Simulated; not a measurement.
# Ca3SiO: from the listed structure to its properties, part 2 of 4

The task, for Ca3SiO: find the equilibrium cell, see whether it has a gap, which orbitals make up the states near it and how charge is shared and get the carriers' masses.

DFT PBE, scalar-relativistic, plane waves, PAW. Earlier steps stand in the parts before.

## 3. The relaxation

input.yaml reads:

```yaml
crystal:
  lattice:
    - [-3.32517715, 4.70487966, 3.33476985]
    - [3.32517715, -4.70487966, 3.33476985]
    - [3.32517715, 4.70487966, -3.33476985]
  atoms:
    - { symbol: Ca, position: [0.71607169, 0.46607169, 0.25] }
    - { symbol: Ca, position: [0.28392831, 0.53392831, 0.75] }
    - { symbol: Ca, position: [0.76731695, 0.0, 0.26731695] }
    - { symbol: Ca, position: [0.23268305, 0.5, 0.23268305] }
    - { symbol: Ca, position: [0.23268305, 0.0, 0.73268305] }
    - { symbol: Ca, position: [0.76731695, 0.5, 0.76731695] }
    - { symbol: Si, position: [0.75113949, 0.00113949, 0.75] }
    - { symbol: Si, position: [0.24886051, 0.99886051, 0.25] }
    - { symbol: O, position: [0.0, 0.5, 0.5] }
    - { symbol: O, position: [0.5, 0.5, 0.0] }
basis:
  ecutwfc: 420
kpoints:
  mp_grid: { grid: [8, 8, 8] }
hamiltonian:
  xc: pbe
scf:
  occupations: { method: gaussian, width: 0.01 }
output:
  forces: true
  stress: true
  eigenvalues: true
relax:
  adjacent_minimum: "off"
  f_tol: 0.005
  max_steps: 80
  cell: { stress_tol: 0.05 }
```

Launch:

```sh
> dft run input.yaml --threads 2 --pin off --max-ram 5120MiB --backend cpu --events-out ev --progress --plain --runs-dir out
```

The program printed:

```text
Warning: RAYON_NUM_THREADS=2 ignored (pool sized by the plan → 2); use --threads N
Engine: dft, aarch64-unknown-linux-gnu
Pseudopotentials: kind: paw
Pseudopotential: Ca, paw, valence charge 10, recommended cutoff 420 eV (normal), Ca.paw
Pseudopotential: Si, paw, valence charge 4, recommended cutoff 420 eV (normal), Si.paw
Pseudopotential: O, paw, valence charge 6, recommended cutoff 420 eV (normal), O.paw
Functional definition: PBE
  parameter kappa = 0.804
  parameter beta = 0.06672455060314922
  exchange = pbe_x(kappa = kappa, mu = beta*pi^2/3)
  correlation = pbe_c(beta = beta)
Crystal: 10 atoms, lattice volume = 208.684 Å³
Basis set: ecut = 420 eV, 4031 PW (Γ), exchange–correlation on 90×90×90 points (8 copies of the dense FFT grid, shifted against one another)
Bands: 50, of which v1, the nominal top of the filled ones, is band 40 counted from 1 (39 counted from 0)
Symmetry: 8 space group operations
Space group: Imma (ITA 74), of the structure as read, at distance tolerance 5.9e-5 Å
k-points: 95 of 512
Non-local potential: Ca, projectors of the file, l = 0: 3, l = 1: 2, l = 2: 2
Non-local potential: Si, projectors of the file, l = 0: 2, l = 1: 2, l = 2: 2
Non-local potential: O, projectors of the file, l = 0: 2, l = 1: 2, l = 2: 1
PAW form: soft (Blöchl's): semilocal exchange-correlation on the pseudo side does not see the compensation charge
PAW one-centre angular grid: Ca, 110 points (default); XC on 64 Gauss nodes
PAW one-centre angular grid: Si, 110 points (default); XC on 64 Gauss nodes
PAW one-centre angular grid: O, 110 points (default); XC on 64 Gauss nodes
Initial density: superposition of atomic densities (neutral atoms: chi_scale 0, normalization atom), corrected by the library's trained network
Initial wavefunctions: pseudopotential atomic-orbital guess
Functional: x = pbe(κ = 0.804, μ = 0.2195149727645171), c = pbe(β = 0.06672455060314922)
SCF iter   1: F=—  HF=-13317.451489 eV  |F-HF|=—  |Δ(HF+E_count)|=         —  Δρ=9.02e-4  dr2=1.82e-3  ethr=1.77e-3  ⟨swp⟩=11.3  Hψ=24383  notcnv=0  defer=19
preconditioner: auto → Resta (q_TF=auto, 2.325 Å⁻¹)  ε∞=6.9  [insulator: Δε(μ)=0.059 eV  Ē_g=5.590 eV  σ=0.010 eV  W_gap=1.00  n_scr=58 (ndim 8)  ℏωp=13.6 eV  f_vac=0.000  D(μ)=0.00/eV (n_scr^D=0)  ε∞_Penn≈6.9]
SCF iter   2: F=—  HF=-13317.454663 eV  |F-HF|=—  |Δ(HF+E_count)|=   3.17e-3  Δρ=5.42e-4  dr2=6.47e-4  ethr=2.27e-6  ⟨swp⟩=3.0  Hψ=12343  notcnv=0  defer=340
SCF iter   3: F=—  HF=-13317.454933 eV  |F-HF|=—  |Δ(HF+E_count)|=   2.70e-4  Δρ=1.75e-4  dr2=1.06e-4  ethr=8.09e-7  ⟨swp⟩=2.0  Hψ=6204  notcnv=0  defer=340
SCF iter   4: F=—  HF=-13317.454944 eV  |F-HF|=—  |Δ(HF+E_count)|=   1.09e-5  Δρ=6.67e-5  dr2=1.47e-5  ethr=1.33e-7  ⟨swp⟩=2.0  Hψ=5920  notcnv=0  defer=340
SCF iter   5: F=—  HF=-13317.454717 eV  |F-HF|=—  |Δ(HF+E_count)|=   2.27e-4  Δρ=7.37e-5  dr2=1.06e-5  ethr=1.84e-8  ⟨swp⟩=2.0  Hψ=5920  notcnv=0  defer=340
SCF iter   6: F=—  HF=-13317.454714 eV  |F-HF|=—  |Δ(HF+E_count)|=   2.24e-6  Δρ=8.27e-6  dr2=1.13e-7  ethr=1.33e-8  ⟨swp⟩=2.0  Hψ=5622  notcnv=0  defer=340
SCF iter   7: F=-13317.454715 eV  HF=-13317.454715 eV  |F-HF|=2.00e-9  |Δ(HF+E_count)|=   5.56e-8  Δρ=1.63e-6  dr2=4.86e-9  ethr=1.25e-10  ⟨swp⟩=10.4  Hψ=17956  notcnv=0
SCF 1 converged in 7 iterations: F = -13317.454715 eV  dr2 = 4.86e-9
relax step   1: F+E_penalty+E_count = -13317.45471453 eV  Δ(F+E_penalty+E_count) = +0.000e0 eV  max|allowed force component| = 2.814e-2 eV/Å  Δτ_max = 0.0000 Å  P = +0.440 GPa  Ω = 208.684 Å³  (7 SCF iters, dr2 threshold 1.00e-7 eV, accepted)
Crystal: 10 atoms, lattice volume = 210.593 Å³
Basis set: ecut = 420 eV, 4111 PW (Γ), exchange–correlation on 90×90×90 points (8 copies of the dense FFT grid, shifted against one another)
Initial density: handed on by an earlier stage of this run
Initial wavefunctions: those handed on with the density
iter 1 solved again at ethr=6.57e-7 eV; its pass at ethr=3.10e-3 eV (dr2=5.26e-4 eV) is discarded
SCF iter   1: F=—  HF=-13317.456432 eV  |F-HF|=—  |Δ(HF+E_count)|=         —  Δρ=4.93e-4  dr2=5.60e-4  ethr=6.57e-7  ⟨swp⟩=3.3  Hψ=23175  notcnv=0  defer=1
preconditioner: auto → Resta (q_TF=auto, 2.322 Å⁻¹)  ε∞=6.9  [insulator: Δε(μ)=0.086 eV  Ē_g=5.577 eV  σ=0.010 eV  W_gap=1.00  n_scr=58 (ndim 8)  ℏωp=13.5 eV  f_vac=0.000  D(μ)=0.00/eV (n_scr^D=0)  ε∞_Penn≈6.9]
SCF iter   2: F=—  HF=-13317.456327 eV  |F-HF|=—  |Δ(HF+E_count)|=   1.05e-4  Δρ=2.76e-4  dr2=1.51e-4  ethr=6.57e-7  ⟨swp⟩=2.9  Hψ=8008  notcnv=0
SCF iter   3: F=—  HF=-13317.456087 eV  |F-HF|=—  |Δ(HF+E_count)|=   2.40e-4  Δρ=5.71e-5  dr2=7.83e-6  ethr=1.89e-7  ⟨swp⟩=2.5  Hψ=7665  notcnv=0
SCF iter   4: F=—  HF=-13317.456089 eV  |F-HF|=—  |Δ(HF+E_count)|=   1.82e-6  Δρ=5.10e-5  dr2=4.47e-6  ethr=9.79e-9  ⟨swp⟩=2.2  Hψ=6722  notcnv=0
SCF iter   5: F=-13317.456088 eV  HF=-13317.456088 eV  |F-HF|=6.73e-9  |Δ(HF+E_count)|=   7.84e-7  Δρ=1.00e-5  dr2=1.67e-7  ethr=6.48e-10  ⟨swp⟩=3.7  Hψ=16583  notcnv=0
SCF 2 converged in 5 iterations: F = -13317.456088 eV  dr2 = 1.67e-7
relax step   2: F+E_penalty+E_count = -13317.45608823 eV  Δ(F+E_penalty+E_count) = -1.374e-3 eV  max|allowed force component| = 2.726e-2 eV/Å  Δτ_max = 0.0093 Å  P = -0.121 GPa  Ω = 210.593 Å³  energy of the carried Pulay correction = -1.432e-3 eV  (5 SCF iters, dr2 threshold 5.18e-7 eV, accepted)
Crystal: 10 atoms, lattice volume = 210.446 Å³
iter 1 solved again at ethr=1.33e-6 eV; its pass at ethr=3.10e-3 eV (dr2=1.07e-3 eV) is discarded
SCF iter   1: F=—  HF=-13317.457920 eV  |F-HF|=—  |Δ(HF+E_count)|=         —  Δρ=7.28e-4  dr2=1.44e-3  ethr=1.33e-6  ⟨swp⟩=4.2  Hψ=23745  notcnv=0
preconditioner: auto → Resta (q_TF=auto, 2.322 Å⁻¹)  ε∞=6.9  [insulator: Δε(μ)=0.100 eV  Ē_g=5.573 eV  σ=0.010 eV  W_gap=1.00  n_scr=58 (ndim 8)  ℏωp=13.5 eV  f_vac=0.000  D(μ)=0.00/eV (n_scr^D=0)  ε∞_Penn≈6.9]
SCF iter   2: F=—  HF=-13317.457587 eV  |F-HF|=—  |Δ(HF+E_count)|=   3.33e-4  Δρ=3.84e-4  dr2=3.42e-4  ethr=1.33e-6  ⟨swp⟩=2.0  Hψ=7733  notcnv=0
SCF iter   3: F=—  HF=-13317.457506 eV  |F-HF|=—  |Δ(HF+E_count)|=   8.12e-5  Δρ=1.35e-4  dr2=3.50e-5  ethr=4.28e-7  ⟨swp⟩=2.0  Hψ=7635  notcnv=0
SCF iter   4: F=—  HF=-13317.457277 eV  |F-HF|=—  |Δ(HF+E_count)|=   2.28e-4  Δρ=6.01e-5  dr2=6.38e-6  ethr=4.38e-8  ⟨swp⟩=2.0  Hψ=6002  notcnv=0
SCF iter   5: F=—  HF=-13317.457277 eV  |F-HF|=—  |Δ(HF+E_count)|=   8.15e-7  Δρ=1.32e-5  dr2=3.08e-7  ethr=7.97e-9  ⟨swp⟩=2.0  Hψ=5709  notcnv=0
SCF iter   6: F=-13317.457277 eV  HF=-13317.457277 eV  |F-HF|=5.61e-9  |Δ(HF+E_count)|=   1.33e-7  Δρ=1.97e-6  dr2=6.52e-9  ethr=5.81e-11  ⟨swp⟩=5.9  Hψ=17243  notcnv=0
SCF 3 converged in 6 iterations: F = -13317.457277 eV  dr2 = 6.52e-9
relax step   3: F+E_penalty+E_count = -13317.45727678 eV  Δ(F+E_penalty+E_count) = -1.189e-3 eV  max|allowed force component| = 3.333e-2 eV/Å  Δτ_max = 0.0196 Å  P = -0.066 GPa  Ω = 210.446 Å³  energy of the carried Pulay correction = -1.321e-3 eV  (6 SCF iters, dr2 threshold 4.65e-8 eV, accepted)
Crystal: 10 atoms, lattice volume = 210.137 Å³
Basis set: ecut = 420 eV, 4095 PW (Γ), exchange–correlation on 90×90×90 points (8 copies of the dense FFT grid, shifted against one another)
iter 1 solved again at ethr=1.51e-5 eV; its pass at ethr=3.10e-3 eV (dr2=1.21e-2 eV) is discarded
SCF iter   1: F=—  HF=-13317.462582 eV  |F-HF|=—  |Δ(HF+E_count)|=         —  Δρ=1.99e-3  dr2=1.19e-2  ethr=1.51e-5  ⟨swp⟩=3.7  Hψ=21272  notcnv=0
preconditioner: auto → Resta (q_TF=auto, 2.323 Å⁻¹)  ε∞=6.9  [insulator: Δε(μ)=0.152 eV  Ē_g=5.569 eV  σ=0.010 eV  W_gap=1.00  n_scr=58 (ndim 8)  ℏωp=13.6 eV  f_vac=0.000  D(μ)=0.00/eV (n_scr^D=0)  ε∞_Penn≈6.9]
SCF iter   2: F=—  HF=-13317.459953 eV  |F-HF|=—  |Δ(HF+E_count)|=   2.63e-3  Δρ=1.06e-3  dr2=2.97e-3  ethr=1.48e-5  ⟨swp⟩=3.0  Hψ=8815  notcnv=0
SCF iter   3: F=—  HF=-13317.459231 eV  |F-HF|=—  |Δ(HF+E_count)|=   7.22e-4  Δρ=4.38e-4  dr2=3.66e-4  ethr=3.71e-6  ⟨swp⟩=2.8  Hψ=8711  notcnv=0
SCF iter   4: F=—  HF=-13317.459165 eV  |F-HF|=—  |Δ(HF+E_count)|=   6.56e-5  Δρ=1.53e-4  dr2=4.14e-5  ethr=4.58e-7  ⟨swp⟩=2.0  Hψ=5976  notcnv=0
SCF iter   5: F=—  HF=-13317.458935 eV  |F-HF|=—  |Δ(HF+E_count)|=   2.31e-4  Δρ=3.54e-5  dr2=2.04e-6  ethr=5.18e-8  ⟨swp⟩=2.0  Hψ=5759  notcnv=0
SCF iter   6: F=-13317.458936 eV  HF=-13317.458936 eV  |F-HF|=4.22e-8  |Δ(HF+E_count)|=   1.05e-6  Δρ=5.20e-6  dr2=4.50e-8  ethr=8.68e-11  ⟨swp⟩=3.9  Hψ=19801  notcnv=0
SCF 4 converged in 6 iterations: F = -13317.458936 eV  dr2 = 4.50e-8
relax step   4: F+E_penalty+E_count = -13317.45893568 eV  Δ(F+E_penalty+E_count) = -1.659e-3 eV  max|allowed force component| = 2.617e-2 eV/Å  Δτ_max = 0.0365 Å  P = +0.069 GPa  Ω = 210.137 Å³  energy of the carried Pulay correction = -1.090e-3 eV  (6 SCF iters, dr2 threshold 6.94e-8 eV, accepted)
Crystal: 10 atoms, lattice volume = 210.335 Å³
iter 1 solved again at ethr=7.69e-7 eV; its pass at ethr=3.10e-3 eV (dr2=6.15e-4 eV) is discarded
SCF iter   1: F=—  HF=-13317.459458 eV  |F-HF|=—  |Δ(HF+E_count)|=         —  Δρ=3.16e-4  dr2=6.41e-4  ethr=7.69e-7  ⟨swp⟩=3.1  Hψ=20806  notcnv=0
preconditioner: auto → Resta (q_TF=auto, 2.322 Å⁻¹)  ε∞=6.9  [insulator: Δε(μ)=0.130 eV  Ē_g=5.569 eV  σ=0.010 eV  W_gap=1.00  n_scr=58 (ndim 8)  ℏωp=13.5 eV  f_vac=0.000  D(μ)=0.00/eV (n_scr^D=0)  ε∞_Penn≈6.9]
SCF iter   2: F=—  HF=-13317.459331 eV  |F-HF|=—  |Δ(HF+E_count)|=   1.27e-4  Δρ=1.69e-4  dr2=1.54e-4  ethr=7.69e-7  ⟨swp⟩=2.0  Hψ=5286  notcnv=0
SCF iter   3: F=—  HF=-13317.459289 eV  |F-HF|=—  |Δ(HF+E_count)|=   4.20e-5  Δρ=1.12e-4  dr2=2.59e-5  ethr=1.92e-7  ⟨swp⟩=2.0  Hψ=5919  notcnv=0
SCF iter   4: F=—  HF=-13317.459069 eV  |F-HF|=—  |Δ(HF+E_count)|=   2.20e-4  Δρ=2.30e-5  dr2=1.49e-6  ethr=3.24e-8  ⟨swp⟩=2.0  Hψ=5982  notcnv=0
SCF iter   5: F=—  HF=-13317.459069 eV  |F-HF|=—  |Δ(HF+E_count)|=   3.58e-7  Δρ=6.85e-6  dr2=1.02e-7  ethr=1.86e-9  ⟨swp⟩=2.0  Hψ=7964  notcnv=0
SCF iter   6: F=-13317.459069 eV  HF=-13317.459069 eV  |F-HF|=6.37e-10  |Δ(HF+E_count)|=   1.69e-8  Δρ=1.80e-6  dr2=5.31e-9  ethr=5.35e-11  ⟨swp⟩=4.9  Hψ=15172  notcnv=0
SCF 5 converged in 6 iterations: F = -13317.459069 eV  dr2 = 5.31e-9
relax step   5: F+E_penalty+E_count = -13317.45906905 eV  Δ(F+E_penalty+E_count) = -1.334e-4 eV  max|allowed force component| = 3.263e-3 eV/Å  Δτ_max = 0.0063 Å  P = +0.005 GPa  Ω = 210.335 Å³  energy of the carried Pulay correction = -1.239e-3 eV  (6 SCF iters, dr2 threshold 4.28e-8 eV, accepted)
Initial wavefunctions: pseudopotential atomic-orbital guess (no wavefunctions were taken with the density)
iter 1 solved again at ethr=5.62e-7 eV; its pass at ethr=3.10e-3 eV (dr2=4.49e-4 eV) is discarded
SCF iter   1: F=—  HF=-13317.460608 eV  |F-HF|=—  |Δ(HF+E_count)|=         —  Δρ=4.75e-5  dr2=3.94e-7  ethr=5.62e-7  ⟨swp⟩=4.0  Hψ=36166  notcnv=0
eigensolver tolerance schedule: the retry pair's looser diagonalisation over-reported the residual by 1140.31 of it (diagonalisation noise at 0.26 of the residual, at the tolerance the schedule requests for it); recorded, not acted on — ethr = c·dr2/N_el stays at c = 1.0e-1
preconditioner: auto → Resta (q_TF=auto, 2.322 Å⁻¹)  ε∞=6.9  [insulator: Δε(μ)=0.132 eV  Ē_g=5.568 eV  σ=0.010 eV  W_gap=1.00  n_scr=58 (ndim 8)  ℏωp=13.5 eV  f_vac=0.000  D(μ)=0.00/eV (n_scr^D=0)  ε∞_Penn≈6.9]
SCF iter   2: F=—  HF=-13317.460401 eV  |F-HF|=—  |Δ(HF+E_count)|=   2.06e-4  Δρ=2.37e-5  dr2=1.45e-7  ethr=4.92e-10  ⟨swp⟩=2.3  Hψ=8580  notcnv=0
SCF iter   3: F=—  HF=-13317.460407 eV  |F-HF|=—  |Δ(HF+E_count)|=   5.23e-6  Δρ=1.06e-5  dr2=1.72e-8  ethr=1.82e-10  ⟨swp⟩=2.0  Hψ=5698  notcnv=0
SCF iter   4: F=—  HF=-13317.460408 eV  |F-HF|=—  |Δ(HF+E_count)|=   1.22e-6  Δρ=3.79e-7  dr2=1.71e-10  ethr=2.15e-11  ⟨swp⟩=2.1  Hψ=7814  notcnv=0
SCF iter   5: F=-13317.460408 eV  HF=-13317.460408 eV  |F-HF|=4.91e-11  |Δ(HF+E_count)|=  5.24e-10  Δρ=1.25e-7  dr2=2.55e-11  ethr=1.00e-12  ⟨swp⟩=4.3  Hψ=14173  notcnv=0
SCF 6 converged in 5 iterations: F = -13317.460408 eV  dr2 = 2.55e-11
relax step   6: F+E_penalty+E_count = -13317.46040785 eV  Δ(F+E_penalty+E_count) = -1.339e-3 eV  max|allowed force component| = 3.249e-3 eV/Å  Δτ_max = 0.0000 Å  P = +0.016 GPa  Ω = 210.335 Å³  stress off target by 3.11e-2 GPa  SCF on the basis re-selected at this cell (its energy is not comparable with the rows above)  (5 SCF iters)
basis re-selected at this cell: Δ(F+E_penalty+E_count) = -1.339e-3 eV, ΔP = +0.011 GPa vs the last step (what re-selecting the basis moved, of the pressure what is left beyond the Pulay correction that the steps carried, after the strain that the cell walked since its last selection, with what the two solves' SCF thresholds leave and, on support functions, any second-order correction that the steps lacked; it is no measure of the basis error at this ecutwfc). This SCF's stress stands 3.11e-2 GPa from its target on what of the cell is left free (relax.cell.stress_tol is 5.00e-2 GPa) and its largest allowed force component is 3.25e-3 eV/Å (relax.f_tol is 5.00e-3 eV/Å): within both
SCF converged after 5 iterations
Free energy (F): -13317.460408 eV
Harris-Foulkes:  -13317.460408 eV  (|F-HF|=4.91e-11)
Internal energy: -13317.460408 eV  (E = F + TS)
E sigma→0 (E₀):  -13317.460408 eV
Fermi energy:    8.393789 eV
--- Per-component energies (eV) ---
  E_band       = -798.512873
  E_kinetic    = 2104.048003
  E_local      = -5526.401884  (includes V_loc(G=0)·N_el)
  E_nonlocal   = 528.416295
  E_hartree    = 1936.660394
  E_xc         = -1085.736266
  E_vxc        = -1314.870224  (∫ρ·V_xc dr)
  E_paw        = -6491.286331  (= ΣΔE_a)
  E_vpaw       = -463.030599  (= ΣTr[D̂ρ^β])
  E_aug_tail   = 0.004834  (compensation charges beyond the density's cutoff)
  E_ewald      = -4783.165452
  E_smearing   = -0.000000  (= −TS)
  E_closure    = 0.000000  (closes the sum)
  Σ components = -13317.460408   (vs F -13317.460408, Δ=0.00e0)
--- Forces (eV/Å), atoms counted from 1 ---
  atom   1  Ca     0.00000000     0.00000000     0.00153274
  atom   2  Ca     0.00000000     0.00000000    -0.00153274
  atom   3  Ca     0.00000000    -0.00029323     0.00000000
  atom   4  Ca     0.00000000     0.00029323    -0.00000000
  atom   5  Ca     0.00000000     0.00029323     0.00000000
  atom   6  Ca     0.00000000    -0.00029323    -0.00000000
  atom   7  Si     0.00000000     0.00000000     0.00324915
  atom   8  Si     0.00000000     0.00000000    -0.00324915
  atom   9  O      0.00000000     0.00000000     0.00000000
  atom  10  O      0.00000000     0.00000000     0.00000000
  max |Σ_I F_I| component: 4.34e-19 eV/Å
--- Stress (GPa, compression-positive) ---
       -0.004384       0.000000       0.000000
        0.000000       0.021388       0.000000
        0.000000       0.000000       0.031123
  P = ⅓ Tr σ = 0.0160 GPa (0.160 kbar)
--- Band table (eV; the first three rows and the last of 95) ---
  k-point 0: bands = ["-32.8223", "-32.7559", "-32.7514", "-32.7403", "-32.7203", "-32.7116", "-14.7807", "-14.0831", "-14.0617", "-14.0548", "-14.0027", "-14.0007", "-13.9952", "-13.7789", "-13.7722", "-13.7580", "-13.6531", "-13.6381", "-13.6367", "-13.6340", "-13.6290", "-13.6289", "-13.6247", "-13.6218", "-10.5007", "-9.3980", "1.0539", "1.9357", "3.0245", "3.0515", "3.0584", "4.2824", "4.2927", "4.3064", "6.9452", "6.9500", "6.9595", "8.2785", "8.3124", "8.3279", "8.4598", "8.4609", "9.2995", "9.3352", "9.3904", "9.5128", "9.5157", "9.5414", "10.3376", "11.3545"]
  k-point 1: bands = ["-32.8195", "-32.7546", "-32.7532", "-32.7401", "-32.7216", "-32.7129", "-14.7521", "-14.0753", "-14.0679", "-14.0472", "-13.9957", "-13.9906", "-13.9888", "-13.7815", "-13.7707", "-13.7641", "-13.6783", "-13.6460", "-13.6448", "-13.6443", "-13.6385", "-13.6328", "-13.6302", "-13.6266", "-10.4490", "-9.4341", "1.1031", "1.9346", "3.0696", "3.0905", "3.0984", "4.2326", "4.2522", "4.2574", "6.8500", "6.9248", "6.9317", "7.8502", "7.8881", "7.9028", "8.8743", "8.9005", "9.4202", "9.4751", "9.5667", "9.6265", "9.6571", "9.6681", "10.7035", "11.2989"]
  k-point 2: bands = ["-32.8115", "-32.7600", "-32.7508", "-32.7379", "-32.7255", "-32.7163", "-14.6697", "-14.1344", "-14.0254", "-14.0148", "-13.9776", "-13.9682", "-13.9623", "-13.7994", "-13.7820", "-13.7571", "-13.7569", "-13.6908", "-13.6829", "-13.6616", "-13.6418", "-13.6374", "-13.6329", "-13.6300", "-10.3085", "-9.5384", "1.2407", "1.9079", "3.1996", "3.2106", "3.2219", "4.0875", "4.1010", "4.1506", "6.6256", "6.8865", "6.8951", "7.2039", "7.4742", "7.4949", "9.2224", "9.2816", "9.7284", "9.8680", "9.9056", "9.9180", "9.9799", "10.0038", "11.1465", "11.2245"]
  k-point 94: bands = ["-32.7908", "-32.7567", "-32.7521", "-32.7417", "-32.7416", "-32.7196", "-14.4757", "-14.0915", "-14.0089", "-14.0084", "-13.9743", "-13.8773", "-13.8474", "-13.8213", "-13.8149", "-13.8041", "-13.7988", "-13.7969", "-13.7952", "-13.7824", "-13.6834", "-13.6725", "-13.6369", "-13.6251", "-10.0715", "-9.6998", "1.5549", "1.9481", "3.0933", "3.1356", "3.4903", "4.0404", "4.1781", "4.1943", "5.3981", "6.2961", "6.3197", "7.4767", "7.4897", "7.5137", "9.5783", "9.8004", "9.9367", "10.2675", "10.4386", "10.5638", "10.9851", "11.0861", "11.2376", "11.3631"]
--- Relaxed structure (5 steps of the walk, 5 accepted, 1 SCFs on fresh bases) ---
  F+E_penalty+E_count = -13317.46040785 eV   max|allowed force component| = 3.249e-3 eV/Å   (the final SCF, on the basis selected at the relaxed cell)
  cell:  # Å, volume = 210.3351 Å³
    - [-3.3329535686583758, 4.713903297662, 3.346892652815294]
    - [3.3329535686583758, -4.713903297662, 3.346892652815294]
    - [3.3329535686583758, 4.713903297662, -3.346892652815294]
  atoms:
    - { symbol: Ca, position: [0.7068607061866232, 0.45686070618662317, 0.25] }
    - { symbol: Ca, position: [0.2931392938133769, 0.5431392938133768, 0.75] }
    - { symbol: Ca, position: [0.772063509769739, -5.551115123125783e-17, 0.272063509769739] }
    - { symbol: Ca, position: [0.22793649023026094, 0.5, 0.22793649023026094] }
    - { symbol: Ca, position: [0.22793649023026097, 0.0, 0.727936490230261] }
    - { symbol: Ca, position: [0.772063509769739, 0.5, 0.772063509769739] }
    - { symbol: Si, position: [0.7512576942471522, 0.0012576942471521186, 0.75] }
    - { symbol: Si, position: [0.248742305752848, 0.998742305752848, 0.25000000000000006] }
    - { symbol: O, position: [1.1811526156095233e-19, 0.5, 0.5] }
    - { symbol: O, position: [0.5, 0.5, -1.843536499695303e-20] }
```

Run time: 3 min. Hardware: 2 threads of Arm Neoverse V1, shared host; peak memory 0.97 GiB.

Step by step:

| step | energy from step 1 (eV/cell) | largest force component (eV/Å) | pressure (GPa) | volume (Å³) |
| --- | --- | --- | --- | --- |
| 1 | 0.0000 | 0.0281 | 0.44 | 208.68 |
| 2 | -0.0014 | 0.0273 | -0.12 | 210.59 |
| 3 | -0.0026 | 0.0333 | -0.07 | 210.45 |
| 4 | -0.0042 | 0.0262 | 0.07 | 210.14 |
| 5 | -0.0044 | 0.0033 | 0.00 | 210.34 |
| 6 | -0.0057 | 0.0032 | 0.02 | 210.34 |

Step 1 is the start. Step 6 repeats the geometry before it on a plane-wave basis chosen anew for that cell, so its energy need not be comparable with the rows above.

Lengths and angles in the start's conventional setting:

|  | before | after | change |
| --- | --- | --- | --- |
| a (Å) | 6.650 | 6.666 | +0.2 % |
| b (Å) | 9.410 | 9.428 | +0.2 % |
| c (Å) | 6.670 | 6.694 | +0.4 % |
| volume (Å³/atom) | 20.87 | 21.03 | +0.8 % |
| shortest distance (Å) | 2.360 | 2.371 | +0.4 % |
| space group (0.01 Å) | Imma | Imma | same |

The run keeps the 8 symmetry operations of the start, so it could not have lowered the symmetry.

[end of part 2 of 4]
